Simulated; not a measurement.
# Al3V (I4/mmm): bands and what follows from them

What do the bands of Al3V (I4/mmm) imply? The runs give the Fermi surface and transport coefficients.

Program: an electronic-structure code. Level of theory: DFT PBE, scalar-relativistic, plane waves, PAW. These are calculated values, not measurements.

2 further runs of the same task are left out: 2 set aside as unsound or not needed. Runs told in other sessions of the task aren't counted.

### 1 Starting point

The structure is tetragonal, space group I4/mmm (No. 139). The conventional cell has a = 3.741 Å, b = 3.741 Å, c = 8.238 Å, α = 90.00°, β = 90.00°, γ = 90.00°. Around Al (site symmetry 4/mmm) lie 4 V at 2.65 Å and 8 Al at 2.78 Å. Al (site symmetry -4m2) has 8 Al at 2.65 to 2.78 Å and 4 V at 2.78 Å in its first shell of neighbours. V (site symmetry 4/mmm) has 12 Al at 2.65 to 2.78 Å in its first shell of neighbours.

As a file:

```cif
data_structure
_symmetry_space_group_name_H-M 'I4/mmm'
_symmetry_Int_Tables_number 139
_cell_length_a 3.7414
_cell_length_b 3.7414
_cell_length_c 8.2380
_cell_angle_alpha 90.000
_cell_angle_beta 90.000
_cell_angle_gamma 90.000
_cell_volume 115.32
loop_
_atom_site_label
_atom_site_type_symbol
_atom_site_symmetry_multiplicity
_atom_site_Wyckoff_symbol
_atom_site_fract_x
_atom_site_fract_y
_atom_site_fract_z
_atom_site_occupancy
Al1 Al 2 b 0.50000 0.50000 0.00000 1
Al2 Al 4 d 0.00000 0.50000 0.25000 1
V1 V 2 a 0.00000 0.00000 0.00000 1
```

The cell is the database one, not relaxed. At PBE, an earlier run found 2.88 GPa for this cell of 14.415 Å³/atom (12×12×12 mesh), metallic, no moment left.

### 2 Bands on a fine mesh, Fermi surface

Input file input.yaml:

```yaml
crystal:
  lattice:
    - [-1.8707113203, 1.8707113203, 4.1189882513]
    - [1.8707113203, -1.8707113203, 4.1189882513]
    - [1.8707113203, 1.8707113203, -4.1189882513]
  atoms:
    - { symbol: Al, position: [0.5, 0.5, 0.0] }
    - { symbol: Al, position: [0.75, 0.25, 0.5] }
    - { symbol: Al, position: [0.25, 0.75, 0.5] }
    - { symbol: V, position: [0.0, 0.0, 0.0] }
basis:
  ecutwfc: 420
  ecutrho_ratio: 4
kpoints:
  mp_grid: { grid: [12, 12, 12] }
hamiltonian:
  xc: pbe
scf:
  occupations: { method: gaussian, width: 0.05 }
output:
  forces: true
  stress: true
  eigenvalues: true
  eigenstates:
    nscf_kmesh: { grid: [16, 16, 16] }
    de_dk: true
    e_range: [-2.5, 2.5]
  write_density: true
  write_potential: true
  elf: true
  volumetric_format: npy
```

Run with:

```sh
$ dft run input.yaml --threads 4 --pin off --max-ram 9216MiB --backend cpu --events-out ev --progress --plain --runs-dir out
```

The log of the run:

```text
Warning: RAYON_NUM_THREADS=4 ignored (pool sized by the plan → 4); use --threads N
Engine: dft, aarch64-unknown-linux-gnu
Pseudopotentials: kind: paw
Pseudopotential: Al, paw, valence charge 3, recommended cutoff 420 eV (normal), Al.paw
Pseudopotential: V, paw, valence charge 13, recommended cutoff 420 eV (normal), V.paw
Functional definition: PBE
  parameter kappa = 0.804
  parameter beta = 0.06672455060314922
  exchange = pbe_x(kappa = kappa, mu = beta*pi^2/3)
  correlation = pbe_c(beta = beta)
Crystal: 4 atoms, lattice volume = 57.659 Å³
Basis set: ecut = 420 eV, 1097 PW (Γ), exchange–correlation on 72×72×72 points (8 copies of the dense FFT grid, shifted against one another)
Bands: 15, of which v1, the nominal top of the filled ones, is band 11 counted from 1 (10 counted from 0)
Symmetry: 16 space group operations
Space group: I4/mmm (ITA 139), of the structure as read, at distance tolerance 3.9e-5 Å
k-points: 163 of 1728
Non-local potential: Al, projectors of the file, l = 0: 2, l = 1: 2, l = 2: 1
Non-local potential: V, projectors of the file, l = 0: 3, l = 1: 2, l = 2: 3, l = 3: 1
PAW form: soft (Blöchl's): semilocal exchange-correlation on the pseudo side does not see the compensation charge
PAW one-centre angular grid: Al, 110 points (default); XC on 64 Gauss nodes
PAW one-centre angular grid: V, 590 points (default); XC on 64 Gauss nodes
Initial density: superposition of atomic densities (neutral atoms: chi_scale 0, normalization atom), corrected by the library's trained network
Initial wavefunctions: pseudopotential atomic-orbital guess
Functional: x = pbe(κ = 0.804, μ = 0.2195149727645171), c = pbe(β = 0.06672455060314922)
SCF iter   1: F=—  HF=-4526.048234 eV  |F-HF|=—  |Δ(HF+E_count)|=         —  Δρ=6.53e-3  dr2=3.18e-2  ethr=1.77e-3  ⟨swp⟩=5.6  Hψ=13614  notcnv=0
preconditioner: auto → Kerker (q_TF=auto, 2.324 Å⁻¹)  [metal: Δε(μ)=0.011 eV  Ē_g=5.400 eV  σ=0.050 eV  W_gap=0.12  n_scr=10 (ndim 8)  ℏωp=18.3 eV  f_vac=0.000  D(μ)=1.11/eV (n_scr^D=10)]
SCF iter   2: F=—  HF=-4526.045931 eV  |F-HF|=—  |Δ(HF+E_count)|=   2.30e-3  Δρ=2.29e-3  dr2=3.75e-3  ethr=1.44e-4  ⟨swp⟩=2.0  Hψ=4303  notcnv=0
SCF iter   3: F=—  HF=-4526.045603 eV  |F-HF|=—  |Δ(HF+E_count)|=   3.28e-4  Δρ=5.10e-4  dr2=1.86e-4  ethr=1.70e-5  ⟨swp⟩=1.9  Hψ=2720  notcnv=0
SCF iter   4: F=—  HF=-4526.045584 eV  |F-HF|=—  |Δ(HF+E_count)|=   1.89e-5  Δρ=1.30e-4  dr2=1.31e-5  ethr=8.44e-7  ⟨swp⟩=2.1  Hψ=3356  notcnv=0
SCF iter   5: F=—  HF=-4526.045582 eV  |F-HF|=—  |Δ(HF+E_count)|=   1.38e-6  Δρ=1.79e-5  dr2=2.62e-7  ethr=5.98e-8  ⟨swp⟩=2.1  Hψ=3243  notcnv=0
SCF iter   6: F=—  HF=-4526.045581 eV  |F-HF|=—  |Δ(HF+E_count)|=   1.69e-6  Δρ=3.42e-6  dr2=5.83e-9  ethr=1.19e-9  ⟨swp⟩=2.1  Hψ=3370  notcnv=0
SCF iter   7: F=—  HF=-4526.045581 eV  |F-HF|=—  |Δ(HF+E_count)|=  2.65e-10  Δρ=6.39e-7  dr2=1.89e-10  ethr=2.65e-11  ⟨swp⟩=2.3  Hψ=3528  notcnv=0
SCF iter   8: F=-4526.045581 eV  HF=-4526.045581 eV  |F-HF|=3.64e-12  |Δ(HF+E_count)|=  9.09e-13  Δρ=1.04e-7  dr2=5.77e-12  ethr=1.00e-12  ⟨swp⟩=5.0  Hψ=9123  notcnv=0
SCF 1 converged in 8 iterations: F = -4526.045581 eV  dr2 = 5.77e-12
NSCF: frozen V_eff on 349 k-points
SCF converged after 8 iterations
Free energy (F): -4526.045581 eV
Harris-Foulkes:  -4526.045581 eV  (|F-HF|=3.64e-12)
Internal energy: -4526.044159 eV  (E = F + TS)
E sigma→0 (E₀):  -4526.044870 eV
Entropy (-TS):   -0.001422 eV (-0.356 meV/atom)
Fermi energy:    10.762205 eV
--- Per-component energies (eV) ---
  E_band       = -168.823183
  E_kinetic    = 409.954936
  E_local      = -1509.353396  (includes V_loc(G=0)·N_el)
  E_nonlocal   = -12.677068
  E_hartree    = 704.810373
  E_xc         = -251.738144
  E_vxc        = -254.940198  (∫ρ·V_xc dr)
  E_paw        = -2516.793107  (= ΣΔE_a)
  E_vpaw       = -211.428401  (= ΣTr[D̂ρ^β])
  E_aug_tail   = 0.000260  (compensation charges beyond the density's cutoff)
  E_ewald      = -1350.248012
  E_smearing   = -0.001422  (= −TS)
  E_closure    = 0.000000  (closes the sum)
  Σ components = -4526.045581   (vs F -4526.045581, Δ=0.00e0)
--- Forces (eV/Å), atoms counted from 1 ---
  atom   1  Al    -0.00000000     0.00000000     0.00000000
  atom   2  Al     0.00000000    -0.00000000     0.00000000
  atom   3  Al     0.00000000     0.00000000     0.00000000
  atom   4  V     -0.00000000     0.00000000     0.00000000
  max |Σ_I F_I| component: 6.94e-18 eV/Å
--- Stress (GPa, compression-positive) ---
        2.766201       0.000000       0.000000
        0.000000       2.766201       0.000000
        0.000000       0.000000       3.108728
  P = ⅓ Tr σ = 2.8804 GPa (28.804 kbar)
--- Band table (eV; the first three rows and the last of 163) ---
  k-point 0: bands = ["-53.1146", "-27.0508", "-27.0508", "-26.8677", "-0.0981", "7.6751", "7.8322", "8.7532", "9.0358", "9.0358", "10.7607", "12.1830", "12.1830", "12.6265", "13.5276"]
  k-point 1: bands = ["-53.1145", "-27.0521", "-27.0519", "-26.8676", "0.0523", "7.7016", "7.7963", "8.6189", "8.6728", "9.1105", "10.3183", "12.1825", "12.2240", "12.2410", "13.4086"]
  k-point 2: bands = ["-53.1142", "-27.0553", "-27.0547", "-26.8671", "0.4988", "7.4067", "7.9120", "8.1186", "8.3125", "9.2162", "9.3563", "11.9293", "12.2242", "12.2850", "13.3459"]
  k-point 162: bands = ["-53.1145", "-27.0510", "-27.0510", "-26.8696", "1.6898", "2.5366", "8.2234", "9.4415", "9.4415", "9.9881", "10.7383", "10.7383", "10.8731", "13.2823", "15.1853"]
--- Fermi surface from the table of eigenstates, both spin states counted (twice the sheets' area in a run without spin) ---
  How far the three rows differ hints at the mesh's error and does not bound it.
  reading                E - E_F (eV)   area (Å⁻²)  resistivity times mean free path along x, y, z (Ω·m²), under one mean free path over the surface
  by tetrahedra               -0.0139        3.779  9.1233e-15  9.1233e-15  6.5960e-15
  by the states' slopes       -0.0066        5.088  6.7574e-15  6.7574e-15  4.9173e-15
  on every second point       -0.0148        1.148  3.0200e-14  3.0200e-14  2.1526e-14
```

Wall time 4.9 s (4 threads of Arm Neoverse V2, shared host); peak memory 0.48 GiB.

Read off: volume 14.415 Å³/atom, pressure 2.88 GPa, no gap.

Bands that cross the Fermi level on the 16×16×16 mesh (edges cut at 2.5 eV from it):

```tsv
spin	band	lowest (eV)	highest (eV)
both	11	-1.79	0.09
both	12	-0.07	1.42
```

Axes a, b and c in the maps are those of this run's conventional cell (a, b, c = 3.741, 3.741, 8.238 Å).

Density in a lattice plane of the grid's cell (edges 3.74 and 8.24 Å, at 0.000 of the third edge), which holds Al and V.

Values in e/Å³, 12 rows by 6 columns:
```
 2.42  0.62  0.21  0.20  0.21  0.62
 0.20  0.23  0.24  0.17  0.24  0.23
 0.16  0.20  0.14  0.06  0.14  0.20
 0.15  0.18  0.22  0.17  0.22  0.18
 0.14  0.22  0.22  0.20  0.22  0.22
 0.07  0.16  0.21  0.16  0.21  0.16
 0.14  0.22  0.22  0.20  0.22  0.22
 0.15  0.18  0.22  0.17  0.22  0.18
 0.16  0.20  0.14  0.06  0.14  0.20
 0.20  0.23  0.24  0.17  0.24  0.23
 2.42  0.62  0.21  0.20  0.21  0.62
16.83  3.20  0.18  0.16  0.18  3.20
```
Columns run along the first of these edges and rows up along the second, over one cell in 6 and 12 even steps from the bottom left corner. Atoms in the plane (fractional): Al at (0.00, 0.50), Al at (0.50, 0.75), Al at (0.50, 0.25), V at (0.00, 0.00).

ELF in the same plane.

Values, 12 rows by 6 columns:
```
0.46 0.22 0.35 0.56 0.35 0.22
0.28 0.50 0.57 0.22 0.57 0.50
0.35 0.49 0.13 0.14 0.13 0.49
0.24 0.40 0.50 0.22 0.50 0.40
0.11 0.52 0.63 0.56 0.63 0.52
0.20 0.18 0.61 0.42 0.61 0.18
0.11 0.52 0.63 0.56 0.63 0.52
0.24 0.40 0.50 0.22 0.50 0.40
0.35 0.49 0.13 0.14 0.13 0.49
0.28 0.50 0.57 0.22 0.57 0.50
0.46 0.22 0.35 0.56 0.35 0.22
0.67 0.53 0.11 0.42 0.11 0.53
```
Columns run along the first of these edges and rows up along the second, over one cell in 6 and 12 even steps from the bottom left corner. Atoms in the plane (fractional): Al at (0.00, 0.50), Al at (0.50, 0.75), Al at (0.50, 0.25), V at (0.00, 0.00).

Both are smooth fields of the valence electrons: close to the nuclei they are not physical.

Maxima of ELF outside the ion cores: 0.69 on the Al–Al line, 1.2 Å from Al.

### 3 States of the whole zone by energy, transport at constant relaxation time

input.yaml: that of step 2 with these lines changed.

```diff
@@ -23,9 +23,2 @@
   eigenvalues: true
-  eigenstates:
-    nscf_kmesh: { grid: [16, 16, 16] }
-    de_dk: true
-    e_range: [-2.5, 2.5]
-  write_density: true
-  write_potential: true
-  elf: true
-  volumetric_format: npy
+  states_by_energy: { minimum_broadening: 0.05 }
```

Run with:

```sh
$ dft run input.yaml --threads 4 --pin off --max-ram 9216MiB --backend cpu --events-out ev --progress --plain --runs-dir out
```

The log of the run:

```text
Warning: RAYON_NUM_THREADS=4 ignored (pool sized by the plan → 4); use --threads N
Engine: dft, aarch64-unknown-linux-gnu
Pseudopotentials: kind: paw
Pseudopotential: Al, paw, valence charge 3, recommended cutoff 420 eV (normal), Al.paw
Pseudopotential: V, paw, valence charge 13, recommended cutoff 420 eV (normal), V.paw
Functional definition: PBE
  parameter kappa = 0.804
  parameter beta = 0.06672455060314922
  exchange = pbe_x(kappa = kappa, mu = beta*pi^2/3)
  correlation = pbe_c(beta = beta)
Crystal: 4 atoms, lattice volume = 57.659 Å³
Basis set: ecut = 420 eV, 1097 PW (Γ), exchange–correlation on 72×72×72 points (8 copies of the dense FFT grid, shifted against one another)
Bands: 15, of which v1, the nominal top of the filled ones, is band 11 counted from 1 (10 counted from 0)
Symmetry: 16 space group operations
Space group: I4/mmm (ITA 139), of the structure as read, at distance tolerance 3.9e-5 Å
k-points: 163 of 1728
Non-local potential: Al, projectors of the file, l = 0: 2, l = 1: 2, l = 2: 1
Non-local potential: V, projectors of the file, l = 0: 3, l = 1: 2, l = 2: 3, l = 3: 1
PAW form: soft (Blöchl's): semilocal exchange-correlation on the pseudo side does not see the compensation charge
PAW one-centre angular grid: Al, 110 points (default); XC on 64 Gauss nodes
PAW one-centre angular grid: V, 590 points (default); XC on 64 Gauss nodes
Initial density: superposition of atomic densities (neutral atoms: chi_scale 0, normalization atom), corrected by the library's trained network
Initial wavefunctions: pseudopotential atomic-orbital guess
Functional: x = pbe(κ = 0.804, μ = 0.2195149727645171), c = pbe(β = 0.06672455060314922)
SCF iter   1: F=—  HF=-4526.048234 eV  |F-HF|=—  |Δ(HF+E_count)|=         —  Δρ=6.53e-3  dr2=3.18e-2  ethr=1.77e-3  ⟨swp⟩=5.6  Hψ=13614  notcnv=0
preconditioner: auto → Kerker (q_TF=auto, 2.324 Å⁻¹)  [metal: Δε(μ)=0.011 eV  Ē_g=5.400 eV  σ=0.050 eV  W_gap=0.12  n_scr=10 (ndim 8)  ℏωp=18.3 eV  f_vac=0.000  D(μ)=1.11/eV (n_scr^D=10)]
SCF iter   2: F=—  HF=-4526.045931 eV  |F-HF|=—  |Δ(HF+E_count)|=   2.30e-3  Δρ=2.29e-3  dr2=3.75e-3  ethr=1.44e-4  ⟨swp⟩=2.0  Hψ=4303  notcnv=0
SCF iter   3: F=—  HF=-4526.045603 eV  |F-HF|=—  |Δ(HF+E_count)|=   3.28e-4  Δρ=5.10e-4  dr2=1.86e-4  ethr=1.70e-5  ⟨swp⟩=1.9  Hψ=2720  notcnv=0
SCF iter   4: F=—  HF=-4526.045584 eV  |F-HF|=—  |Δ(HF+E_count)|=   1.89e-5  Δρ=1.30e-4  dr2=1.31e-5  ethr=8.44e-7  ⟨swp⟩=2.1  Hψ=3356  notcnv=0
SCF iter   5: F=—  HF=-4526.045581 eV  |F-HF|=—  |Δ(HF+E_count)|=   3.05e-6  Δρ=1.79e-5  dr2=2.62e-7  ethr=5.98e-8  ⟨swp⟩=2.1  Hψ=3247  notcnv=0
SCF iter   6: F=-4526.045581 eV  HF=-4526.045581 eV  |F-HF|=3.49e-9  |Δ(HF+E_count)|=   1.96e-8  Δρ=3.45e-6  dr2=5.89e-9  ethr=4.55e-10  ⟨swp⟩=4.6  Hψ=9173  notcnv=0
SCF 1 converged in 6 iterations: F = -4526.045581 eV  dr2 = 5.89e-9
NSCF: frozen V_eff on 8 k-points
SCF converged after 6 iterations
Free energy (F): -4526.045581 eV
Harris-Foulkes:  -4526.045581 eV  (|F-HF|=3.49e-9)
Internal energy: -4526.044159 eV  (E = F + TS)
E sigma→0 (E₀):  -4526.044870 eV
Entropy (-TS):   -0.001422 eV (-0.356 meV/atom)
Fermi energy:    10.762186 eV
--- Per-component energies (eV) ---
  E_band       = -168.823529
  E_kinetic    = 409.955234
  E_local      = -1509.356372  (includes V_loc(G=0)·N_el)
  E_nonlocal   = -12.676707
  E_hartree    = 704.813004
  E_xc         = -251.738097
  E_vxc        = -254.940139  (∫ρ·V_xc dr)
  E_paw        = -2516.793468  (= ΣΔE_a)
  E_vpaw       = -211.429050  (= ΣTr[D̂ρ^β])
  E_aug_tail   = 0.000260  (compensation charges beyond the density's cutoff)
  E_ewald      = -1350.248012
  E_smearing   = -0.001422  (= −TS)
  E_closure    = 0.000000  (closes the sum)
  Σ components = -4526.045581   (vs F -4526.045581, Δ=0.00e0)
--- Forces (eV/Å), atoms counted from 1 ---
  atom   1  Al    -0.00000000     0.00000000    -0.00000000
  atom   2  Al     0.00000000    -0.00000000     0.00000000
  atom   3  Al     0.00000000     0.00000000     0.00000000
  atom   4  V     -0.00000000     0.00000000     0.00000000
  max |Σ_I F_I| component: 1.39e-17 eV/Å
--- Stress (GPa, compression-positive) ---
        2.766141      -0.000000       0.000000
       -0.000000       2.766141       0.000000
        0.000000      -0.000000       3.108799
  P = ⅓ Tr σ = 2.8804 GPa (28.804 kbar)
--- Band table (eV; the first three rows and the last of 163) ---
  k-point 0: bands = ["-53.1146", "-27.0509", "-27.0509", "-26.8677", "-0.0981", "7.6751", "7.8322", "8.7532", "9.0358", "9.0358", "10.7607", "12.1830", "12.1830", "12.6265", "13.5276"]
  k-point 1: bands = ["-53.1145", "-27.0521", "-27.0519", "-26.8676", "0.0523", "7.7016", "7.7963", "8.6189", "8.6728", "9.1105", "10.3183", "12.1825", "12.2240", "12.2410", "13.4086"]
  k-point 2: bands = ["-53.1142", "-27.0553", "-27.0547", "-26.8672", "0.4988", "7.4067", "7.9120", "8.1186", "8.3125", "9.2162", "9.3562", "11.9293", "12.2242", "12.2850", "13.3459"]
  k-point 162: bands = ["-53.1146", "-27.0510", "-27.0510", "-26.8697", "1.6898", "2.5366", "8.2234", "9.4415", "9.4415", "9.9881", "10.7383", "10.7383", "10.8731", "13.2823", "15.1853"]
```

Run time: 2.8 min. Hardware: 4 threads of Arm Neoverse V2, shared host; peak memory 1.2 GiB.

Read off: volume 14.415 Å³/atom, pressure 2.88 GPa, a metal on this mesh.

A script then sums the file of states by energy over Fermi windows, for rigid-band transport at a constant relaxation time τ. Negative carriers are holes, and the chemical potential counts from the run's Fermi level:

```tsv
T (K)	electrons added (10¹⁹ cm⁻³)	chemical potential (eV)	σ/τ xx (10²⁰/Ω m s)	Seebeck xx (μV/K)	Seebeck zz (μV/K)	Lorenz xx (10⁻⁸ V²/K²)
600	0	0.033	0.35	28	2	3.92
600	1	0.034	0.35	28	2	3.92
600	-1	0.032	0.35	28	2	3.92
600	10	0.040	0.346	23	-2	3.92
600	-10	0.026	0.354	33	6	3.91
600	100	0.132	0.366	-24	-30	3.28
600	-100	-0.026	0.416	62	34	3.56
900	0	0.059	0.419	30	1	4.78
900	1	0.059	0.418	30	0	4.78
900	-1	0.058	0.419	31	1	4.78
900	10	0.066	0.416	25	-3	4.79
900	-10	0.051	0.422	35	4	4.76
900	100	0.145	0.426	-23	-30	4.35
900	-100	-0.005	0.478	70	33	4.30
```

### 4 What came out

| quantity | value |
| --- | --- |
| Fermi-surface area, spins summed | 3.78 Å⁻² |
| resistivity × mean free path, xx and zz | 9.12, 6.60 × 10⁻¹⁵ Ω m² |
| largest S²σ/τ along x | at 900 K with 100 × 10¹⁹ cm⁻³ holes, S = 70 μV/K |

On the fine mesh the Fermi surface has sheets from 2 bands. The area isn't converged in the mesh. A second reading, from band slopes, gives 5.09 Å⁻². Among the cases computed, S²σ/τ along x is largest at 900 K for hole doping of 100 × 10¹⁹ cm⁻³. That is the edge of the range tried, not a located peak. Spin polarisation wasn't allowed in this run.
